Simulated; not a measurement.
# Ta2NbO3: from a guess to a relaxed structure, part 3 of 3

Where does this trial cell of Ta2NbO3 go when cell and atoms are let free?

DFT PBE, scalar-relativistic, plane waves, PAW.

## (5) Spin check on a coarse mesh

input.yaml

```yaml
crystal:
  lattice:
    - [2.5530997341, 1.4740328187, 3.9634594317]
    - [-2.5530997341, 1.4740328187, 3.9634594317]
    - [0.0, -2.9480656374, 3.9634594317]
  atoms:
    - { symbol: Ta, position: [0.7235473692, 0.7235473692, 0.7235473692], spin: 1.0 }
    - { symbol: Ta, position: [0.2764526308, 0.2764526308, 0.2764526308], spin: 1.0 }
    - { symbol: Nb, position: [0.0, 0.0, 0.0] }
    - { symbol: O, position: [0.0, 0.5, 0.0] }
    - { symbol: O, position: [0.5, 0.0, 0.0] }
    - { symbol: O, position: [0.0, 0.0, 0.5] }
basis:
  ecutwfc: 420
kpoints:
  mp_grid: { grid: [6, 6, 6] }
hamiltonian:
  xc: pbe
scf:
  occupations: { method: gaussian, width: 0.1 }
  lower_state_search: "off"
output:
  forces: true
  stress: true
  eigenvalues: true
  populations: true
magnetization:
  spin_polarized: true
```

Started as:

```console
> dft run input.yaml --threads 1 --pin off --max-ram 2560MiB --backend cpu --events-out ev --progress --plain --runs-dir out
```

Log, shortened:

```text
[...]
SCF converged after 18 iterations
Magnetization: -0.0000 μB (28.5000 up, 28.5000 down)
Absolute magnetization: 0.0000 μB (∫|ρ↑−ρ↓|, with the PAW one-centre terms)
Spin contamination: 0.0000 ħ² per cell (⟨S²⟩ above its minimum at these occupations)
[...]
        0.000000       0.230524      -0.000000
        0.000000      -0.000000       0.143750
  P = ⅓ Tr σ = 0.2016 GPa (2.016 kbar)
--- Band table (eV; the first three rows and the last of 64) ---
[...]
--- Löwdin populations: 6 sites ---
  site symbol       q [e]    m [muB]
     0     Ta     12.0721    -0.0000
     1     Ta     12.0721    -0.0000
     2     Nb     12.6668    -0.0000
     3      O      6.5815     0.0000
     4      O      6.5815     0.0000
     5      O      6.5815     0.0000
  spilling = 0.007802 (of n_electrons = 57.000000)
```

It took 11 s on 1 thread of Intel Xeon 6975P-C (Granite Rapids), shared host; peak memory 0.48 GiB.

Site by site:

```csv
atom,Löwdin electrons
Ta1,12.07
Ta2,12.07
Nb3,12.67
O4,6.58
O5,6.58
O6,6.58
```

The Löwdin counts miss 0.44 of the 57 electrons, which the atomic orbitals do not span, so they are no charges.

The same cell is solved with trial moments on Ta. The largest site moment that stays is 0.00 μB and the cell's total 0.00 μB. The workflow keeps spin only above 0.25 μB on a site, so the next run goes without spin.

## (6) Full relaxation

The end of the coarse run is made exact in the group found at a tolerance of 0.06 Å and reduced to its primitive cell.

input.yaml

```yaml
crystal:
  lattice:
    - [2.5530997341, 1.4740328187, 3.9634594317]
    - [-2.5530997341, 1.4740328187, 3.9634594317]
    - [0.0, -2.9480656374, 3.9634594317]
  atoms:
    - { symbol: Ta, position: [0.7235473692, 0.7235473692, 0.7235473692] }
    - { symbol: Ta, position: [0.2764526308, 0.2764526308, 0.2764526308] }
    - { symbol: Nb, position: [0.0, 0.0, 0.0] }
    - { symbol: O, position: [0.0, 0.5, 0.0] }
    - { symbol: O, position: [0.5, 0.0, 0.0] }
    - { symbol: O, position: [0.0, 0.0, 0.5] }
basis:
  ecutwfc: 420
kpoints:
  mp_grid: { grid: [12, 12, 12] }
hamiltonian:
  xc: pbe
scf:
  occupations: { method: gaussian, width: 0.1 }
output:
  forces: true
  stress: true
  eigenvalues: true
relax:
  adjacent_minimum: "off"
  f_tol: 0.01
  max_steps: 80
  cell: { stress_tol: 0.05 }
```

Started as:

```console
> dft run input.yaml --threads 1 --pin off --max-ram 2560MiB --backend cpu --events-out ev --progress --plain --runs-dir out
```

Log:

```text
Warning: RAYON_NUM_THREADS=1 ignored (pool sized by the plan → 1); use --threads N
[... 10 set-up lines as earlier in the session ...]
Crystal: 6 atoms, lattice volume = 89.495 Å³
Basis set: ecut = 420 eV, 1771 PW (Γ), exchange–correlation on 72×72×72 points (8 copies of the dense FFT grid, shifted against one another)
Bands: 35, of which v1, the nominal top of the filled ones, is band 29 counted from 1 (28 counted from 0)
[... 1 set-up line as earlier in the session ...]
Space group: R-3m (ITA 166), of the structure as read, at distance tolerance 4.5e-5 Å
k-points: 189 of 1728
[... 10 set-up lines as earlier in the session ...]
SCF iter   1: F=—  HF=-26118.545465 eV  |F-HF|=—  |Δ(HF+E_count)|=         —  Δρ=9.91e-3  dr2=1.23e-1  ethr=1.77e-3  ⟨swp⟩=5.1  Hψ=26609  notcnv=0
preconditioner: auto → LDOS  [metal: Δε(μ)=0.006 eV  Ē_g=8.677 eV  σ=0.100 eV  W_gap=0.03  n_scr=20 (ndim 8)  ℏωp=22.5 eV  f_vac=0.042  D(μ)=3.26/eV (n_scr^D=26)  β→1.0]
SCF iter   2: F=—  HF=-26118.529704 eV  |F-HF|=—  |Δ(HF+E_count)|=   1.58e-2  Δρ=3.91e-3  dr2=1.61e-2  ethr=2.16e-4  ⟨swp⟩=2.8  Hψ=13539  notcnv=0  defer=217
SCF iter   3: F=—  HF=-26118.527423 eV  |F-HF|=—  |Δ(HF+E_count)|=   2.28e-3  Δρ=1.48e-3  dr2=2.47e-3  ethr=2.83e-5  ⟨swp⟩=2.0  Hψ=10651  notcnv=0  defer=217
SCF iter   4: F=—  HF=-26118.527033 eV  |F-HF|=—  |Δ(HF+E_count)|=   3.89e-4  Δρ=3.02e-4  dr2=1.48e-4  ethr=4.34e-6  ⟨swp⟩=2.0  Hψ=8922  notcnv=0  defer=217
SCF iter   5: F=—  HF=-26118.527018 eV  |F-HF|=—  |Δ(HF+E_count)|=   1.56e-5  Δρ=6.86e-5  dr2=2.87e-6  ethr=2.59e-7  ⟨swp⟩=2.1  Hψ=9008  notcnv=0  defer=217
SCF iter   6: F=—  HF=-26118.527051 eV  |F-HF|=—  |Δ(HF+E_count)|=   3.35e-5  Δρ=1.30e-5  dr2=1.27e-7  ethr=5.03e-9  ⟨swp⟩=2.0  Hψ=9884  notcnv=0  defer=173
SCF iter   7: F=-26118.527052 eV  HF=-26118.527052 eV  |F-HF|=5.24e-9  |Δ(HF+E_count)|=   1.11e-7  Δρ=2.84e-6  dr2=6.69e-9  ethr=1.75e-10  ⟨swp⟩=9.2  Hψ=25416  notcnv=0
SCF 1 converged in 7 iterations: F = -26118.527052 eV  dr2 = 6.69e-9
relax step   1: F+E_penalty+E_count = -26118.52705155 eV  Δ(F+E_penalty+E_count) = +0.000e0 eV  max|allowed force component| = 2.624e-2 eV/Å  Δτ_max = 0.0000 Å  P = +0.157 GPa  Ω = 89.495 Å³  (7 SCF iters, dr2 threshold 1.00e-7 eV, accepted)
Crystal: 6 atoms, lattice volume = 89.621 Å³
[... 2 set-up lines as earlier in the session ...]
iter 1 solved again at ethr=8.84e-8 eV; its pass at ethr=3.10e-3 eV (dr2=5.04e-5 eV) is discarded
SCF iter   1: F=—  HF=-26118.526650 eV  |F-HF|=—  |Δ(HF+E_count)|=         —  Δρ=2.23e-4  dr2=5.64e-5  ethr=8.84e-8  ⟨swp⟩=3.0  Hψ=35467  notcnv=0
preconditioner: auto → LDOS  [metal: Δε(μ)=0.011 eV  Ē_g=8.674 eV  σ=0.100 eV  W_gap=0.06  n_scr=20 (ndim 8)  ℏωp=22.5 eV  f_vac=0.045  D(μ)=3.51/eV (n_scr^D=26)  β→1.0]
SCF iter   2: F=—  HF=-26118.526674 eV  |F-HF|=—  |Δ(HF+E_count)|=   2.37e-5  Δρ=9.23e-5  dr2=7.62e-6  ethr=8.84e-8  ⟨swp⟩=2.0  Hψ=11466  notcnv=0
SCF iter   3: F=—  HF=-26118.526672 eV  |F-HF|=—  |Δ(HF+E_count)|=   1.44e-6  Δρ=3.00e-5  dr2=7.96e-7  ethr=1.34e-8  ⟨swp⟩=2.0  Hψ=11463  notcnv=0
SCF iter   4: F=-26118.526672 eV  HF=-26118.526672 eV  |F-HF|=5.66e-8  |Δ(HF+E_count)|=   1.38e-7  Δρ=9.53e-6  dr2=8.72e-8  ethr=1.63e-10  ⟨swp⟩=3.1  Hψ=28733  notcnv=0
SCF 2 converged in 4 iterations: F = -26118.526672 eV  dr2 = 8.72e-8
relax step   2: F+E_penalty+E_count = -26118.52667222 eV  Δ(F+E_penalty+E_count) = +3.793e-4 eV  max|allowed force component| = 1.960e-2 eV/Å  Δτ_max = 0.0003 Å  P = -0.121 GPa  Ω = 89.621 Å³  energy of the carried Pulay correction = -3.351e-4 eV  (4 SCF iters, dr2 threshold 9.31e-8 eV, rejected (line search))
Crystal: 6 atoms, lattice volume = 89.533 Å³
iter 1 solved again at ethr=4.74e-8 eV; its pass at ethr=3.10e-3 eV (dr2=2.70e-5 eV) is discarded
SCF iter   1: F=—  HF=-26118.526982 eV  |F-HF|=—  |Δ(HF+E_count)|=         —  Δρ=1.55e-4  dr2=2.88e-5  ethr=4.74e-8  ⟨swp⟩=3.0  Hψ=33754  notcnv=0
preconditioner: auto → LDOS  [metal: Δε(μ)=0.010 eV  Ē_g=8.673 eV  σ=0.100 eV  W_gap=0.05  n_scr=20 (ndim 8)  ℏωp=22.5 eV  f_vac=0.044  D(μ)=3.51/eV (n_scr^D=26)  β→1.0]
SCF iter   2: F=—  HF=-26118.527012 eV  |F-HF|=—  |Δ(HF+E_count)|=   3.03e-5  Δρ=6.47e-5  dr2=4.70e-6  ethr=4.74e-8  ⟨swp⟩=2.0  Hψ=11467  notcnv=0
SCF iter   3: F=—  HF=-26118.527010 eV  |F-HF|=—  |Δ(HF+E_count)|=   1.70e-6  Δρ=1.53e-5  dr2=2.80e-7  ethr=8.24e-9  ⟨swp⟩=2.0  Hψ=11464  notcnv=0
SCF iter   4: F=—  HF=-26118.527010 eV  |F-HF|=—  |Δ(HF+E_count)|=   2.97e-8  Δρ=4.96e-6  dr2=2.82e-8  ethr=4.92e-10  ⟨swp⟩=2.0  Hψ=11462  notcnv=0
SCF iter   5: F=—  HF=-26118.527010 eV  |F-HF|=—  |Δ(HF+E_count)|=  5.49e-10  Δρ=1.82e-6  dr2=2.42e-9  ethr=4.94e-11  ⟨swp⟩=2.0  Hψ=9319  notcnv=0
SCF iter   6: F=—  HF=-26118.527010 eV  |F-HF|=—  |Δ(HF+E_count)|=  1.46e-10  Δρ=5.10e-7  dr2=1.84e-10  ethr=4.24e-12  ⟨swp⟩=2.0  Hψ=9658  notcnv=0
SCF iter   7: F=-26118.527010 eV  HF=-26118.527010 eV  |F-HF|=3.64e-12  |Δ(HF+E_count)|=  6.55e-11  Δρ=9.55e-8  dr2=7.23e-12  ethr=1.00e-12  ⟨swp⟩=5.0  Hψ=23553  notcnv=0
SCF 3 converged in 7 iterations: F = -26118.527010 eV  dr2 = 7.23e-12
relax step   3: F+E_penalty+E_count = -26118.52701031 eV  Δ(F+E_penalty+E_count) = +4.124e-5 eV  max|allowed force component| = 1.368e-2 eV/Å  Δτ_max = 0.0007 Å  P = +0.024 GPa  Ω = 89.533 Å³  energy of the carried Pulay correction = -1.006e-4 eV  (7 SCF iters, accepted)
Crystal: 6 atoms, lattice volume = 89.524 Å³
iter 1 solved again at ethr=4.58e-9 eV; its pass at ethr=3.10e-3 eV (dr2=2.61e-6 eV) is discarded
SCF iter   1: F=—  HF=-26118.527007 eV  |F-HF|=—  |Δ(HF+E_count)|=         —  Δρ=7.57e-5  dr2=2.69e-6  ethr=4.58e-9  ⟨swp⟩=2.1  Hψ=32487  notcnv=0
preconditioner: auto → LDOS  [metal: Δε(μ)=0.010 eV  Ē_g=8.672 eV  σ=0.100 eV  W_gap=0.06  n_scr=20 (ndim 8)  ℏωp=22.5 eV  f_vac=0.044  D(μ)=3.51/eV (n_scr^D=26)  β→1.0]
SCF iter   2: F=—  HF=-26118.527041 eV  |F-HF|=—  |Δ(HF+E_count)|=   3.39e-5  Δρ=3.73e-5  dr2=1.12e-6  ethr=4.58e-9  ⟨swp⟩=2.0  Hψ=11465  notcnv=0
SCF iter   3: F=—  HF=-26118.527041 eV  |F-HF|=—  |Δ(HF+E_count)|=   2.63e-7  Δρ=8.86e-6  dr2=6.08e-8  ethr=1.96e-9  ⟨swp⟩=2.0  Hψ=11218  notcnv=0
SCF iter   4: F=-26118.527041 eV  HF=-26118.527041 eV  |F-HF|=1.16e-9  |Δ(HF+E_count)|=   1.05e-8  Δρ=2.70e-6  dr2=5.81e-9  ethr=2.05e-11  ⟨swp⟩=5.0  Hψ=25103  notcnv=0
SCF 4 converged in 4 iterations: F = -26118.527041 eV  dr2 = 5.81e-9
relax step   4: F+E_penalty+E_count = -26118.52704116 eV  Δ(F+E_penalty+E_count) = -3.085e-5 eV  max|allowed force component| = 5.088e-3 eV/Å  Δτ_max = 0.0005 Å  P = +0.002 GPa  Ω = 89.524 Å³  energy of the carried Pulay correction = -7.707e-5 eV  (4 SCF iters, dr2 threshold 1.17e-8 eV, accepted)
Initial wavefunctions: pseudopotential atomic-orbital guess (no wavefunctions were taken with the density)
iter 1 solved again at ethr=1.24e-7 eV; its pass at ethr=3.10e-3 eV (dr2=7.10e-5 eV) is discarded
SCF iter   1: F=—  HF=-26118.527115 eV  |F-HF|=—  |Δ(HF+E_count)|=         —  Δρ=6.05e-6  dr2=8.71e-9  ethr=1.24e-7  ⟨swp⟩=3.8  Hψ=44160  notcnv=0
eigensolver tolerance schedule: the retry pair's looser diagonalisation over-reported the residual by 8146.42 of it (diagonalisation noise at 0.49 of the residual, at the tolerance the schedule requests for it); recorded, not acted on — ethr = c·dr2/N_el stays at c = 1.0e-1
preconditioner: auto → LDOS  [metal: Δε(μ)=0.010 eV  Ē_g=8.673 eV  σ=0.100 eV  W_gap=0.06  n_scr=20 (ndim 8)  ℏωp=22.5 eV  f_vac=0.044  D(μ)=3.51/eV (n_scr^D=26)  β→1.0]
SCF iter   2: F=—  HF=-26118.527149 eV  |F-HF|=—  |Δ(HF+E_count)|=   3.42e-5  Δρ=3.23e-6  dr2=6.26e-9  ethr=1.53e-11  ⟨swp⟩=3.3  Hψ=15275  notcnv=0
SCF iter   3: F=—  HF=-26118.527149 eV  |F-HF|=—  |Δ(HF+E_count)|=   1.33e-9  Δρ=8.06e-7  dr2=4.78e-10  ethr=1.10e-11  ⟨swp⟩=2.0  Hψ=9705  notcnv=0
SCF iter   4: F=-26118.527149 eV  HF=-26118.527149 eV  |F-HF|=0.00e0  |Δ(HF+E_count)|=  1.53e-10  Δρ=1.90e-7  dr2=4.16e-11  ethr=1.00e-12  ⟨swp⟩=3.8  Hψ=28127  notcnv=0
SCF 5 converged in 4 iterations: F = -26118.527149 eV  dr2 = 4.16e-11
relax step   5: F+E_penalty+E_count = -26118.52714897 eV  Δ(F+E_penalty+E_count) = -1.078e-4 eV  max|allowed force component| = 5.111e-3 eV/Å  Δτ_max = 0.0000 Å  P = +0.004 GPa  Ω = 89.524 Å³  stress off target by 1.20e-2 GPa  SCF on the basis re-selected at this cell (its energy is not comparable with the rows above)  (4 SCF iters)
basis re-selected at this cell: Δ(F+E_penalty+E_count) = -1.078e-4 eV, ΔP = +0.002 GPa vs the last step (what re-selecting the basis moved, of the pressure what is left beyond the Pulay correction that the steps carried, after the strain that the cell walked since its last selection, with what the two solves' SCF thresholds leave and, on support functions, any second-order correction that the steps lacked; it is no measure of the basis error at this ecutwfc). This SCF's stress stands 1.20e-2 GPa from its target on what of the cell is left free (relax.cell.stress_tol is 5.00e-2 GPa) and its largest allowed force component is 5.11e-3 eV/Å (relax.f_tol is 1.00e-2 eV/Å): within both
SCF converged after 4 iterations
Free energy (F): -26118.527149 eV
Harris-Foulkes:  -26118.527149 eV  (|F-HF|=0.00e0)
Internal energy: -26118.509610 eV  (E = F + TS)
E sigma→0 (E₀):  -26118.518379 eV
Entropy (-TS):   -0.017539 eV (-2.923 meV/atom)
Fermi energy:    13.350476 eV
--- Per-component energies (eV) ---
  E_band       = -482.260639
  E_kinetic    = 1643.031605
  E_local      = -3651.660471  (includes V_loc(G=0)·N_el)
  E_nonlocal   = 291.908036
  E_hartree    = 1285.217590
  E_xc         = -828.966538
  E_vxc        = -897.079333  (∫ρ·V_xc dr)
  E_paw        = -20339.977387  (= ΣΔE_a)
  E_vpaw       = -438.902996  (= ΣTr[D̂ρ^β])
  E_aug_tail   = 0.007448  (compensation charges beyond the density's cutoff)
  E_ewald      = -4518.069892
  E_smearing   = -0.017539  (= −TS)
  E_closure    = 0.000000  (closes the sum)
  Σ components = -26118.527149   (vs F -26118.527149, Δ=0.00e0)
--- Forces (eV/Å), atoms counted from 1 ---
  atom   1  Ta     0.00000000    -0.00000000    -0.00511086
  atom   2  Ta    -0.00000000     0.00000000     0.00511086
  atom   3  Nb    -0.00000000     0.00000000    -0.00000000
  atom   4  O      0.00000000    -0.00000000     0.00000000
  atom   5  O      0.00000000    -0.00000000    -0.00000000
  atom   6  O      0.00000000    -0.00000000    -0.00000000
  max |Σ_I F_I| component: 4.63e-18 eV/Å
--- Stress (GPa, compression-positive) ---
        0.012037      -0.000000       0.000000
        0.000000       0.012037       0.000000
        0.000000      -0.000000      -0.010843
  P = ⅓ Tr σ = 0.0044 GPa (0.044 kbar)
--- Band table (eV; the first three rows and the last of 189) ---
  k-point 0: bands = ["-55.5697", "-55.5553", "-42.4369", "-22.3290", "-22.2175", "-22.1639", "-22.1639", "-22.0063", "-22.0063", "-18.9396", "-18.2302", "-18.2302", "-7.0294", "-6.1453", "-6.1453", "5.3914", "6.3239", "6.3239", "6.9203", "6.9203", "7.0693", "9.2369", "9.7539", "9.7539", "10.4593", "11.5347", "11.5347", "13.4503", "13.4503", "13.7383", "14.4494", "14.4494", "14.6783", "14.6783", "15.0261"]
  k-point 1: bands = ["-55.5694", "-55.5555", "-42.4370", "-22.3273", "-22.2196", "-22.1624", "-22.1623", "-22.0082", "-22.0077", "-18.9396", "-18.2312", "-18.2298", "-7.0112", "-6.1521", "-6.1456", "5.4169", "6.3256", "6.3442", "6.8808", "6.9325", "7.0013", "9.3403", "9.5934", "9.6981", "10.3841", "11.5818", "11.6461", "13.4510", "13.4520", "13.7800", "14.4528", "14.5019", "14.7028", "14.7087", "15.0090"]
  k-point 2: bands = ["-55.5688", "-55.5561", "-42.4370", "-22.3224", "-22.2256", "-22.1579", "-22.1573", "-22.0135", "-22.0126", "-18.9396", "-18.2338", "-18.2288", "-6.9597", "-6.1726", "-6.1462", "5.4927", "6.3242", "6.3921", "6.7903", "6.8358", "6.9833", "9.1666", "9.5293", "9.6322", "10.2149", "11.6799", "11.9334", "13.3665", "13.4560", "13.8626", "14.4576", "14.6194", "14.7681", "14.9095", "15.0233"]
  k-point 188: bands = ["-55.5688", "-55.5561", "-42.4369", "-22.3132", "-22.2478", "-22.1139", "-22.1139", "-22.0625", "-22.0625", "-18.9507", "-18.2296", "-18.2296", "-6.7242", "-6.0512", "-6.0512", "4.8049", "5.3603", "6.3001", "6.3001", "6.6359", "6.6359", "8.8129", "8.8129", "10.4980", "11.9599", "12.3081", "12.3081", "12.3203", "12.7385", "12.7385", "15.6560", "15.6560", "16.0299", "16.2544", "16.2544"]
--- Relaxed structure (4 steps of the walk, 3 accepted, 1 SCFs on fresh bases) ---
  F+E_penalty+E_count = -26118.52714897 eV   max|allowed force component| = 5.111e-3 eV/Å   (the final SCF, on the basis selected at the relaxed cell)
  cell:  # Å, volume = 89.5243 Å³
    - [2.554177656399162, 1.4746551574801836, 3.961393659993934]
    - [-2.554177656399162, 1.4746551574801836, 3.961393659993934]
    - [1.8684548958928388e-34, -2.949310314960367, 3.961393659993934]
  atoms:
    - { symbol: Ta, position: [0.7234455186550921, 0.7234455186550921, 0.7234455186550921] }
    - { symbol: Ta, position: [0.2765544813449077, 0.2765544813449077, 0.2765544813449077] }
    - { symbol: Nb, position: [1.5197192014940705e-21, 1.5197192014940656e-21, 1.51971920149406e-21] }
    - { symbol: O, position: [-2.7755575615628914e-17, 0.5, 0.0] }
    - { symbol: O, position: [0.5, -2.7755575615628914e-17, 0.0] }
    - { symbol: O, position: [0.0, 0.0, 0.5] }
```

Run time: 72 s. Hardware: 1 thread of Intel Xeon 6975P-C (Granite Rapids), shared host; peak memory 0.72 GiB.

The steps of the relaxation:

```
step  E - E(step 1) (eV/cell)  largest force component (eV/Å)  pressure (GPa)  volume (Å³)
   1                   0.0000                          0.0262            0.16        89.50
   2                   0.0004                          0.0196           -0.12        89.62
   3                   0.0000                          0.0137            0.02        89.53
   4                   0.0000                          0.0051            0.00        89.52
   5                  -0.0001                          0.0051            0.00        89.52
```

Step 1 is the start. Step 5 repeats the geometry before it on a plane-wave basis chosen anew for that cell, so its energy need not be comparable with the rows above. Step 2 was tried and not accepted.

Lengths and angles in the start's conventional setting:

|  | before | after | change |
| --- | --- | --- | --- |
| a (Å) | 5.106 | 5.108 | 0.0 % |
| b (Å) | 5.106 | 5.108 | 0.0 % |
| c (Å) | 11.890 | 11.884 | -0.1 % |
| volume (Å³/atom) | 14.92 | 14.92 | 0.0 % |
| shortest distance (Å) | 1.969 | 1.970 | 0.0 % |
| space group (0.01 Å) | R-3m | R-3m | same |

The run keeps the 12 symmetry operations of the start, so it could not have lowered the symmetry.

## (7) Variant: xc_grid 1, mixing.algorithm anderson, mixing.beta 0.9

input.yaml

```yaml
crystal:
  lattice:
    - [2.5541776564, 1.4746551575, 3.96139366]
    - [-2.5541776564, 1.4746551575, 3.96139366]
    - [0.0, -2.949310315, 3.96139366]
  atoms:
    - { symbol: Ta, position: [0.7234455187, 0.7234455187, 0.7234455187] }
    - { symbol: Ta, position: [0.2765544813, 0.2765544813, 0.2765544813] }
    - { symbol: Nb, position: [0.0, 0.0, 0.0] }
    - { symbol: O, position: [0.0, 0.5, 0.0] }
    - { symbol: O, position: [0.5, 0.0, 0.0] }
    - { symbol: O, position: [0.0, 0.0, 0.5] }
basis:
  ecutwfc: 420
  xc_grid: 1
kpoints:
  mp_grid: { grid: [12, 12, 12] }
hamiltonian:
  xc: pbe
scf:
  occupations: { method: gaussian, width: 0.1 }
  mixing: { algorithm: anderson, beta: 0.9 }
output:
  forces: true
  eigenvalues: true
  stress: true
```

Started as:

```console
> dft run input.yaml --threads 1 --pin off --max-ram 2560MiB --backend cpu --events-out ev --progress --plain --runs-dir out
```

Log, shortened:

```text
Warning: RAYON_NUM_THREADS=1 ignored (pool sized by the plan → 1); use --threads N
[...]
[... 5 set-up lines as earlier in the session ...]
[...]
Crystal: 6 atoms, lattice volume = 89.524 Å³
[...]
  atom   3  Nb     0.00000000     0.00000000    -0.00000000
  atom   4  O      0.00000000     0.00000000    -0.00000000
  atom   5  O     -0.00000000     0.00000000    -0.00000000
  atom   6  O     -0.00000000    -0.00000000     0.00000000
[...]
--- Stress (GPa, compression-positive) ---
        0.011717       0.000000       0.000000
        0.000000       0.011717      -0.000000
       -0.000000      -0.000000      -0.011126
  P = ⅓ Tr σ = 0.0041 GPa (0.041 kbar)
--- Band table (eV; the first three rows and the last of 189) ---
[...]
```

It took 15 s on 1 thread of Intel Xeon 6975P-C (Granite Rapids), shared host; peak memory 0.68 GiB.

```csv
run,ending,energy change,pressure (GPa),gap (eV),force (eV/Å),cycles,time
step 6,converged,0,0.0,0.00,0.01,-,72 s
variant,converged,0.0 meV/atom,0.0,0.00,0.01,7,15 s
```

Changing the numerical grids and mixing leaves the energy as it was (0.0 meV/atom).

## (8) What came out

The summary covers parts 1 to 3. Changes of volume or cell count from the first structure of part 1.

| quantity | value |
| --- | --- |
| symmetry at the end (tolerance 0.05 Å) | space group R-3m (No. 166) |
| conventional cell | a = 5.108 Å, b = 5.108 Å, c = 11.884 Å, α = 90.00°, β = 90.00°, γ = 120.00° |
| volume | 14.92 Å³/atom |
| energy over the elements (uncorrected; H, N, O, F and Cl as molecules) | -1.14 eV/atom |
| gap on the mesh | none (metal) |

The space group R-3m (No. 166) is kept, and the volume per atom grows by 18.1 % from the first guess. A negative formation energy is needed for stability but isn't enough; other structures and compounds were not set against it here. No finished test with a distortion of lower symmetry is shown, so the end may be a saddle point. Spin-orbit coupling is left out for Ta. A spin-polarised run here lost its starting moments, which speaks against magnetism, though one start doesn't rule it out. Other magnetic orders were not searched.
